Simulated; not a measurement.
# CdTe: response to strain

CdTe is deformed so: zz strain of +2 %. What stress and forces result, by LAPW, PAW and all-electron datasets made for the crystal?

Program: an electronic-structure code. Level of theory: DFT PBE, scalar-relativistic. These are calculated values, not measurements.

## (1) The starting structure

The structure is orthorhombic, space group Cmcm (No. 63). Conventional cell: a = 6.131 Å, b = 6.189 Å, c = 6.091 Å, α = 90.00°, β = 90.00°, γ = 90.00°. Cd (site symmetry m2m) is surrounded by 6 Te at 3.03 to 3.16 Å. Te (site symmetry m2m) has 6 Cd at 3.03 to 3.16 Å as nearest neighbours.

Coordinates:

```cif
data_structure
_symmetry_space_group_name_H-M 'Cmcm'
_symmetry_Int_Tables_number 63
_cell_length_a 6.1306
_cell_length_b 6.1892
_cell_length_c 6.0907
_cell_angle_alpha 90.000
_cell_angle_beta 90.000
_cell_angle_gamma 90.000
_cell_volume 231.10
loop_
_atom_site_label
_atom_site_type_symbol
_atom_site_symmetry_multiplicity
_atom_site_Wyckoff_symbol
_atom_site_fract_x
_atom_site_fract_y
_atom_site_fract_z
_atom_site_occupancy
Cd1 Cd 4 c 0.50000 0.22297 0.75000 1
Te1 Te 4 c 0.50000 0.73386 0.75000 1
```

The file gives the conventional cell by its symmetry; the runs use the cell typed in the input.

Atoms are numbered in the order of the input: Cd1, Cd2, Te3, Te4.

## (2) After the deformation

Space group Cmcm before, Cmcm after.

## (3) Full-potential LAPW

Input file input.yaml:

```yaml
crystal:
  lattice:
    - [3.065291, -3.094609, 0.0]
    - [3.065291, 3.094609, 0.0]
    - [0.0, 0.0, 6.21246504]
  atoms:
    - { symbol: Cd, position: [0.27703, 0.72297, 0.75] }
    - { symbol: Cd, position: [0.72297, 0.27703, 0.25] }
    - { symbol: Te, position: [0.766137, 0.233863, 0.75] }
    - { symbol: Te, position: [0.233863, 0.766137, 0.25] }
kpoints:
  mp_grid: { grid: [9, 9, 6] }
  band_path:
    path:
      - [0.0, 0.0, 0.0]
      - [-0.5, 0.5, 0.0]
      - [-0.4952854913, 0.5047145087, 0.0]
      - [0.4952854913, 0.4952854913, 0.0]
      - [0.0, 0.0, 0.0]
      - [0.0, 0.0, 0.5]
      - [0.4952854913, 0.4952854913, 0.5]
      - [-0.4952854913, 0.5047145087, 0.5]
      - [-0.5, 0.5, 0.5]
    npoints: 5
scf:
  occupations: { method: fermi_dirac, width: 0.05 }
hamiltonian:
  xc: pbe
  pseudopotentials: { kind: all_electron, lapw: { basis_error: 0.001 } }
output:
  forces: true
  stress: true
  eigenvalues: true
```

Launch:

```sh
$ dft run input.yaml --threads 1 --pin off --max-ram 4096MiB --backend cpu --events-out ev --progress --plain --runs-dir out
```

Standard output, shortened:

```text
LAPW: plane waves up to 7.400 Å⁻¹, error target 1.0e-3 eV per atom; small_component_spin mean_spin; Cd in spheres of 1.533 Å, 20 of its electrons in bands, Dirac shells []; Te in spheres of 1.494 Å, 24 of its electrons in bands, Dirac shells []
[...]
Pseudopotentials: kind: all_electron
Pseudopotential: Cd, LAPW, valence charge 20, Koelling and Harmon's equation, gaussian nucleus
Pseudopotential: Te, LAPW, valence charge 24, Koelling and Harmon's equation, gaussian nucleus
Functional definition: PBE
[...]
Crystal: 4 atoms, lattice volume = 117.861 Å³
Basis set: ecut = 208.65311077136812 eV, 807 PW (Γ), exchange–correlation at level 2
Bands: 53, of which v1, the nominal top of the filled ones, is band 44 counted from 1 (43 counted from 0)
Symmetry: 8 space group operations
Space group: Cmcm (ITA 63), of the structure as read, at distance tolerance 4.9e-5 Å
k-points: 100 of 486
[...]
SCF iter   1: F=—  HF=-674241.270188 eV  |F-HF|=—  |Δ(HF+E_count)|=         —  Δρ=2.11e-2  dr2=1.26e0  ethr=1.43e-3  ⟨swp⟩=2.0  Hψ=33512  notcnv=0
[...]
SCF iter   7: F=-674240.735157 eV  HF=-674240.735157 eV  |F-HF|=1.15e-7  |Δ(HF+E_count)|=   3.21e-6  Δρ=7.33e-6  dr2=3.12e-8  ethr=1.00e-9  ⟨swp⟩=3.0  Hψ=16256  notcnv=0
[...]
NSCF: frozen V_eff on 41 k-points
SCF converged after 7 iterations
Free energy (F): -674240.735157 eV
[...]
E sigma→0 (E₀):  -674240.727024 eV
Entropy (-TS):   -0.016266 eV (-4.066 meV/atom)
Fermi energy:    11.051538 eV
[...]
--- Forces (eV/Å), atoms counted from 1 ---
  atom   1  Cd     0.00000000     0.05126720     0.00000000
  atom   2  Cd     0.00000000    -0.05126720     0.00000000
  atom   3  Te     0.00000000     0.05141596     0.00000000
  atom   4  Te     0.00000000    -0.05141596     0.00000000
[...]
--- Stress (GPa, compression-positive) ---
       -0.885984       0.000000       0.000000
        0.000000      -1.005938       0.000000
        0.000000       0.000000      -1.414389
  P = ⅓ Tr σ = -1.1021 GPa (-11.021 kbar)
--- Band table (eV; the first three rows and the last of 100) ---
[...]
```

Wall time 96 s (1 thread of Arm Neoverse V2, shared host); peak memory 0.92 GiB.

This run gives: pressure -1.10 GPa; no gap; largest force 0.051 eV/Å.

## (4) PAW on the default files

Input file input.yaml:

```yaml
crystal:
  lattice:
    - [3.065291, -3.094609, 0.0]
    - [3.065291, 3.094609, 0.0]
    - [0.0, 0.0, 6.21246504]
  atoms:
    - { symbol: Cd, position: [0.27703, 0.72297, 0.75] }
    - { symbol: Cd, position: [0.72297, 0.27703, 0.25] }
    - { symbol: Te, position: [0.766137, 0.233863, 0.75] }
    - { symbol: Te, position: [0.233863, 0.766137, 0.25] }
kpoints:
  mp_grid: { grid: [9, 9, 6] }
scf:
  occupations: { method: fermi_dirac, width: 0.05 }
hamiltonian:
  xc: pbe
  pseudopotentials: { kind: paw }
output:
  forces: true
  stress: true
  eigenvalues: true
  efg: { contact_densities: true }
  write_density: true
  write_potential: true
  elf: true
  volumetric_format: npy
```

Launch:

```sh
$ dft run input.yaml --threads 1 --pin off --max-ram 4096MiB --backend cpu --events-out ev --progress --plain --runs-dir out
```

Standard output, shortened:

```text
Cd, Te: output.efg is read without spin–orbit coupling, which moves field gradients at and beside such atoms by some per cent and up to a factor of two; PAW files take it under magnetization.noncollinear and magnetization.spin_orbit
[...]
Pseudopotentials: kind: paw
Pseudopotential: Cd, paw, valence charge 20, recommended cutoff 420 eV (normal)
Pseudopotential: Te, paw, valence charge 16, recommended cutoff 420 eV (normal)
[... 1 set-up line as earlier in the session ...]
[...]
Crystal: 4 atoms, lattice volume = 117.861 Å³
Basis set: ecut = 420 eV, 2321 PW (Γ), exchange–correlation on 60×60×90 points (8 copies of the dense FFT grid, shifted against one another)
Bands: 44, of which v1, the nominal top of the filled ones, is band 36 counted from 1 (35 counted from 0)
[... 2 set-up lines as earlier in the session ...]
k-points: 100 of 486
[...]
--- Stress (GPa, compression-positive) ---
       -0.895836       0.000000       0.000000
        0.000000      -1.015635       0.000000
        0.000000       0.000000      -1.425404
  P = ⅓ Tr σ = -1.1123 GPa (-11.123 kbar)
--- PAW observables at the nuclei: V_zz in 10²¹ V/m², potentials from the cell's mean, atoms counted from 1 ---
  atom   1  Cd V_zz =    +0.650157   η = 0.8191   by run symmetry: allowed
            electrostatic potential = -7706.396995 V   contact ρ = 1035917.188582 e/Å³
  atom   2  Cd V_zz =    +0.650157   η = 0.8191   by run symmetry: allowed
            electrostatic potential = -7706.396995 V   contact ρ = 1035917.188582 e/Å³
  atom   3  Te V_zz =    -3.067184   η = 0.4813   by run symmetry: allowed
            electrostatic potential = -8648.561931 V   contact ρ = 1468738.061228 e/Å³
  atom   4  Te V_zz =    -3.067184   η = 0.4813   by run symmetry: allowed
            electrostatic potential = -8648.561931 V   contact ρ = 1468738.061228 e/Å³
--- Band table (eV; the first three rows and the last of 100) ---
[...]
```

Wall time 30 s (1 thread of Arm Neoverse V2, shared host); peak memory 0.63 GiB.

In short: pressure -1.11 GPa; no gap; largest force 0.051 eV/Å; Vzz Cd1 0.65 (η = 0.82), Te3 -3.07 (η = 0.48) (10²¹ V/m²).

The fields are shown in the conventional cell of this run's space group, carried over from its grid by interpolation.

Density in a lattice plane of the grid's cell (edges 6.19 and 6.21 Å, at 0.000 of the third edge), which holds Cd and Te.

Ten even steps from '0' (0.05 e/Å³) to '9' (24.88 e/Å³):
```
000000000000000000000000
000000000000000000000000
000001100000000012110000
000024421000000146631000
000136641000000269951000
000024421000000146631000
000001100000000012110000
000000000000000000000000
000000000000000000000000
000000000000000000000000
000000000000000000000000
000000000000000000000000
000001121000000000110000
000013664100000012442000
000015996200000014663100
000013664100000012442000
000001121000000000110000
000000000000000000000000
000000000000000000000000
000000000000000000000000
```
Columns run along the first of these edges and rows up along the second, over one cell in 24 and 20 even steps from the bottom left corner. Atoms in the plane (fractional): Cd at (0.72, 0.75), Cd at (0.28, 0.25), Te at (0.23, 0.75), Te at (0.77, 0.25).

ELF in the same plane.

Values, 12 rows by 12 columns:
```
0.24 0.61 0.60 0.58 0.63 0.53 0.17 0.14 0.19 0.21 0.16 0.13
0.49 0.58 0.32 0.16 0.43 0.63 0.26 0.24 0.49 0.56 0.33 0.15
0.56 0.53 0.07 0.07 0.25 0.60 0.26 0.32 0.73 0.88 0.46 0.16
0.49 0.58 0.32 0.16 0.43 0.63 0.26 0.24 0.49 0.56 0.33 0.15
0.24 0.61 0.60 0.58 0.63 0.53 0.17 0.14 0.19 0.21 0.16 0.13
0.08 0.22 0.41 0.41 0.32 0.18 0.08 0.18 0.32 0.41 0.41 0.22
0.24 0.13 0.16 0.21 0.19 0.14 0.17 0.53 0.63 0.58 0.60 0.61
0.49 0.15 0.33 0.56 0.49 0.24 0.26 0.63 0.43 0.16 0.32 0.58
0.56 0.16 0.46 0.88 0.73 0.32 0.26 0.60 0.25 0.07 0.07 0.53
0.49 0.15 0.33 0.56 0.49 0.24 0.26 0.63 0.43 0.16 0.32 0.58
0.24 0.13 0.16 0.21 0.19 0.14 0.17 0.53 0.63 0.58 0.60 0.61
0.08 0.22 0.41 0.41 0.32 0.18 0.08 0.18 0.32 0.41 0.41 0.22
```
Columns run along the first of these edges and rows up along the second, over one cell in 12 and 12 even steps from the bottom left corner. Atoms in the plane (fractional): Cd at (0.72, 0.75), Cd at (0.28, 0.25), Te at (0.23, 0.75), Te at (0.77, 0.25).

Both are smooth fields of the valence electrons: close to the nuclei they are not physical.

Outside the cores ELF peaks at 0.67 on the Te–Cd line, 1.3 Å from Te; 0.66 beside Te, off the lines to its neighbours, 1.3 Å from Te.

## (5) Datasets made for this crystal

input.yaml: that of step 4 with these lines changed.

```diff
@@ -16,3 +16,3 @@
   xc: pbe
-  pseudopotentials: { kind: paw }
+  pseudopotentials: { kind: all_electron, datasets: crystal }
 output:
@@ -22,5 +22 @@
   efg: { contact_densities: true }
-  write_density: true
-  write_potential: true
-  elf: true
-  volumetric_format: npy
```

Launch:

```sh
$ dft run input.yaml --threads 1 --pin off --max-ram 4096MiB --backend cpu --events-out ev --progress --plain --runs-dir out
```

Standard output:

```text
hamiltonian.pseudopotentials.datasets: crystal makes datasets for this crystal and solves the spheres of its atoms anew in each pass: cutoff 240.0 eV, the density's 960.0 eV; for an error of 0.50 meV an atom under PBE, 2.0 meV for the cell; an energy difference from a run of another recipe may be off by several times the error for the cell, under r2SCAN by more, where some 0.1 meV an atom stays at smaller errors; Cd in spheres of 1.376 Å, 12 of its electrons in bands; Te in spheres of 1.376 Å, 6 of its electrons in bands, 10 on its site; only band paths and densities of states list, in semicore columns, the levels of the semicore shells that are solved separately: 4d of Te
Cd, Te: output.efg is read without spin–orbit coupling, which moves field gradients at and beside such atoms by some per cent and up to a factor of two; PAW files take it under magnetization.noncollinear and magnetization.spin_orbit
Engine: dft
[... 1 set-up line as earlier in the session ...]
Pseudopotential: Cd, paw, valence charge 12, recommended cutoff 240 eV (normal), Koelling and Harmon's equation, gaussian nucleus
Pseudopotential: Te, paw, valence charge 16, recommended cutoff 240 eV (normal), Koelling and Harmon's equation, gaussian nucleus
[... 1 set-up line as earlier in the session ...]
  parameter kappa = 0.804
  parameter beta = 0.06672455060314922
  exchange = pbe_x(kappa = kappa, mu = beta*pi^2/3)
  correlation = pbe_c(beta = beta)
Crystal: 4 atoms, lattice volume = 117.861 Å³
Basis set: ecut = 240 eV, 1003 PW (Γ), exchange–correlation on 48×48×64 points (8 copies of the dense FFT grid, shifted against one another)
Bands: 22, of which v1, the nominal top of the filled ones, is band 18 counted from 1 (17 counted from 0)
[... 2 set-up lines as earlier in the session ...]
k-points: 100 of 486
Non-local potential: Cd, projectors of the file, l = 0: 1, l = 1: 1, l = 2: 2
Non-local potential: Te, projectors of the file, l = 0: 1, l = 1: 1
PAW form: soft (Blöchl's): semilocal exchange-correlation on the pseudo side does not see the compensation charge
PAW one-centre angular grid: Cd, 590 points (default); XC on its mesh's 1869 points in the sphere
PAW one-centre angular grid: Te, 110 points (default); XC on its mesh's 1857 points in the sphere
Initial density: superposition of atomic densities (neutral atoms: chi_scale 0, normalization atom)
Initial wavefunctions: pseudopotential atomic-orbital guess
Functional: x = pbe(κ = 0.804, μ = 0.2195149727645171), c = pbe(β = 0.06672455060314922)
iter 1 solved again at ethr=4.76e-3 eV; its pass at ethr=1.00e-1 eV (dr2=1.72e0 eV) is discarded
SCF iter   1: F=—  HF=-674241.293696 eV  |F-HF|=—  |Δ(HF+E_count)|=         —  Δρ=2.46e-2  dr2=1.70e0  ethr=4.76e-3  ⟨swp⟩=4.6  Hψ=11789  notcnv=0
preconditioner: auto → Kerker (q_TF=auto, 2.239 Å⁻¹)  [metal: Δε(μ)=0.062 eV  Ē_g=9.191 eV  σ=0.050 eV  W_gap=0.29  n_scr=20 (ndim 8)  ℏωp=20.5 eV  f_vac=0.000  D(μ)=1.04/eV (n_scr^D=2)]
SCF iter   2: F=—  HF=-674240.889890 eV  |F-HF|=—  |Δ(HF+E_count)|=   4.04e-1  Δρ=1.43e-2  dr2=5.33e-1  ethr=4.72e-3  ⟨swp⟩=2.1  Hψ=4412  notcnv=0  defer=6
iter 3 solved again at ethr=7.89e-5 eV; its pass at ethr=1.48e-3 eV (dr2=2.84e-2 eV) is discarded
SCF iter   3: F=—  HF=-674240.736175 eV  |F-HF|=—  |Δ(HF+E_count)|=   1.54e-1  Δρ=4.01e-3  dr2=2.92e-2  ethr=7.89e-5  ⟨swp⟩=2.1  Hψ=10094  notcnv=0  defer=4
SCF iter   4: F=—  HF=-674240.732517 eV  |F-HF|=—  |Δ(HF+E_count)|=   3.66e-3  Δρ=1.95e-3  dr2=2.80e-3  ethr=7.89e-5  ⟨swp⟩=3.1  Hψ=5419  notcnv=0  defer=6
SCF iter   5: F=—  HF=-674240.736028 eV  |F-HF|=—  |Δ(HF+E_count)|=   3.51e-3  Δρ=7.58e-4  dr2=4.79e-4  ethr=7.78e-6  ⟨swp⟩=3.0  Hψ=4475  notcnv=0  defer=2
SCF iter   6: F=—  HF=-674240.736074 eV  |F-HF|=—  |Δ(HF+E_count)|=   4.59e-5  Δρ=3.57e-4  dr2=1.14e-4  ethr=1.33e-6  ⟨swp⟩=2.7  Hψ=4795  notcnv=0  defer=1
SCF iter   7: F=—  HF=-674240.736088 eV  |F-HF|=—  |Δ(HF+E_count)|=   1.39e-5  Δρ=6.25e-5  dr2=5.60e-6  ethr=3.18e-7  ⟨swp⟩=2.4  Hψ=4086  notcnv=0  defer=1
SCF iter   8: F=—  HF=-674240.736069 eV  |F-HF|=—  |Δ(HF+E_count)|=   1.92e-5  Δρ=2.38e-5  dr2=1.23e-6  ethr=1.55e-8  ⟨swp⟩=3.2  Hψ=4670  notcnv=0  defer=1
SCF iter   9: F=—  HF=-674240.736069 eV  |F-HF|=—  |Δ(HF+E_count)|=   3.62e-7  Δρ=7.82e-6  dr2=1.10e-7  ethr=3.42e-9  ⟨swp⟩=3.0  Hψ=4583  notcnv=0
SCF iter  10: F=-674240.736069 eV  HF=-674240.736069 eV  |F-HF|=5.36e-9  |Δ(HF+E_count)|=   1.01e-7  Δρ=2.75e-6  dr2=5.90e-9  ethr=3.05e-10  ⟨swp⟩=3.0  Hψ=4927  notcnv=0
SCF 1 converged in 10 iterations: F = -674240.736070 eV  dr2 = 5.90e-9
  Residual-converged pass: ⟨swp⟩=3.1  Hψ=5412  notcnv=0  max |occ|·‖R‖ = 6.5e-6 eV (tolerance 6.7e-6 eV)  dr2=5.72e-9  dr2_onsite=1.10e-8  max |Δocc| = 2.3e-10
SCF converged after 10 iterations
Free energy (F): -674240.736070 eV
Harris-Foulkes:  -674240.736070 eV  (|F-HF|=5.36e-9)
Internal energy: -674240.719805 eV  (E = F + TS)
E sigma→0 (E₀):  -674240.727938 eV
Entropy (-TS):   -0.016265 eV (-4.066 meV/atom)
Past the cutoff: the bands carry plane waves up to 1.75 times it, of which those up to 1.5 times it add -0.000401 eV an atom, each by itself; the spheres take 0.000415 eV an atom off the energy for waves past 1.75 times it
By the cutoff:   a pressure is off by up to 0.007 GPa (1.2 times the spheres' own share and the shells' term, over an atom's volume, and 0.004 GPa: a bound that held against runs at twice the plane waves)
Past the cutoffs: a stress includes 0.0015 GPa for waves and charges beyond them, in addition to the slope of what the spheres take
In the spheres:  the bands' charges fall short by 2.2e-7 e at most (sound up to 1e-3), those of shells solved beside the bands by 3.6e-7 e (sound up to 5e-4)
Fermi energy:    11.051538 eV
--- Per-component energies (eV) ---
  The terms above E_closure are by the made datasets' own strengths, without shells solved beside the bands.
--- Forces (eV/Å), atoms counted from 1 ---
  atom   1  Cd     0.00000000     0.05126914     0.00000000
  atom   2  Cd     0.00000000    -0.05126914     0.00000000
  atom   3  Te     0.00000000     0.05134452     0.00000000
  atom   4  Te     0.00000000    -0.05134452     0.00000000
  max |Σ_I F_I| component: 6.94e-18 eV/Å
--- Stress (GPa, compression-positive) ---
       -0.887364       0.000000       0.000000
        0.000000      -1.007400       0.000000
        0.000000       0.000000      -1.415852
  P = ⅓ Tr σ = -1.1035 GPa (-11.035 kbar)
  It holds what live shells' own plane waves past their cutoff add
--- PAW observables at the nuclei: V_zz in 10²¹ V/m², potentials from the cell's mean, atoms counted from 1 ---
  atom   1  Cd V_zz =    +0.659253   η = 0.8163   by run symmetry: allowed
            electrostatic potential = -7706.330708 V   contact ρ = 1035897.662073 e/Å³
  atom   2  Cd V_zz =    +0.659253   η = 0.8163   by run symmetry: allowed
            electrostatic potential = -7706.330708 V   contact ρ = 1035897.662073 e/Å³
  atom   3  Te V_zz =    -3.040327   η = 0.4761   by run symmetry: allowed
            electrostatic potential = -8648.552675 V   contact ρ = 1468579.297714 e/Å³
  atom   4  Te V_zz =    -3.040327   η = 0.4761   by run symmetry: allowed
            electrostatic potential = -8648.552675 V   contact ρ = 1468579.297714 e/Å³
--- Band table (eV; the first three rows and the last of 100) ---
  k-point 0: bands = ["-0.3015", "0.4574", "2.8286", "2.8467", "2.8643", "2.8808", "2.8878", "2.8902", "2.8957", "2.9967", "2.9998", "3.5693", "7.2299", "9.1368", "9.1726", "9.8763", "10.5746", "10.6748", "10.7419", "11.2564", "15.4439"]
  k-point 1: bands = ["-0.2364", "0.4329", "2.8311", "2.8407", "2.8551", "2.8765", "2.8806", "2.9011", "2.9019", "2.9890", "2.9928", "3.3989", "7.4200", "9.2231", "9.2595", "9.8490", "10.1895", "10.4653", "10.5735", "12.3419", "15.5292"]
  k-point 2: bands = ["-0.0617", "0.3398", "2.8227", "2.8386", "2.8579", "2.8652", "2.8730", "2.9189", "2.9197", "2.9687", "2.9726", "3.0844", "7.8282", "8.9820", "9.4645", "9.5098", "10.1783", "10.2375", "11.1754", "13.3545", "15.7871"]
  k-point 99: bands = ["0.5834", "0.5834", "2.8070", "2.8070", "2.9034", "2.9034", "2.9065", "2.9065", "2.9920", "2.9920", "3.4240", "3.4240", "7.4595", "7.4595", "8.0690", "8.0690", "8.5939", "8.5939", "13.1988", "13.1988", "15.6400"]
```

Wall time 22 s (1 thread of Arm Neoverse V2, shared host); peak memory 0.81 GiB.

This run gives: pressure -1.10 GPa; no gap; largest force 0.051 eV/Å; Vzz Cd1 0.66 (η = 0.82), Te3 -3.04 (η = 0.48) (10²¹ V/m²).

## (6) Side by side

Stress (GPa, compression positive):

```csv
method,xx,yy,zz,yz,xz,xy
LAPW,-0.89,-1.01,-1.41,0.00,0.00,0.00
PAW,-0.90,-1.02,-1.43,0.00,0.00,0.00
crystal datasets,-0.89,-1.01,-1.42,0.00,0.00,0.00
```

Forces (eV/Å):

```csv
atom,LAPW x,LAPW y,LAPW z,PAW x,PAW y,PAW z,crystal datasets x,crystal datasets y,crystal datasets z
Cd1,0.000,0.051,0.000,0.000,0.051,0.000,0.000,0.051,0.000
Cd2,0.000,-0.051,0.000,0.000,-0.051,0.000,0.000,-0.051,0.000
Te3,0.000,0.051,0.000,0.000,0.051,0.000,0.000,0.051,0.000
Te4,0.000,-0.051,0.000,0.000,-0.051,0.000,0.000,-0.051,0.000
```

```
          method  pressure (GPa)  largest force (eV/Å)  Vzz Cd1 (10²¹ V/m²)  Vzz Te3 (10²¹ V/m²)  SCF cycles, all passes
            LAPW           -1.10                 0.051                    –                    –                       7
             PAW           -1.11                 0.051                 0.65                -3.07                       6
crystal datasets           -1.10                 0.051                 0.66                -3.04                      10
```

## (7) What came out

| quantity | value |
| --- | --- |
| pressure | LAPW -1.10, PAW -1.11, crystal datasets -1.10 GPa |
| largest shear or deviatoric stress (LAPW) | 0.31 GPa |

**Reading.** The largest part of the stress beyond the pressure is 0.31 GPa in size, in the zz component; the atoms are carried along and not relaxed. No run of the undeformed cell stands beside it, so the pressure holds what the given cell had before the change. PAW: stress within 0.01 GPa of LAPW, forces within 1 meV/Å. Crystal datasets: stress within 0.01 GPa of LAPW, forces within 1 meV/Å. Spin-orbit coupling is left out, though the cell holds Te; in elements this heavy it can shift bands and gaps by tenths of an eV.
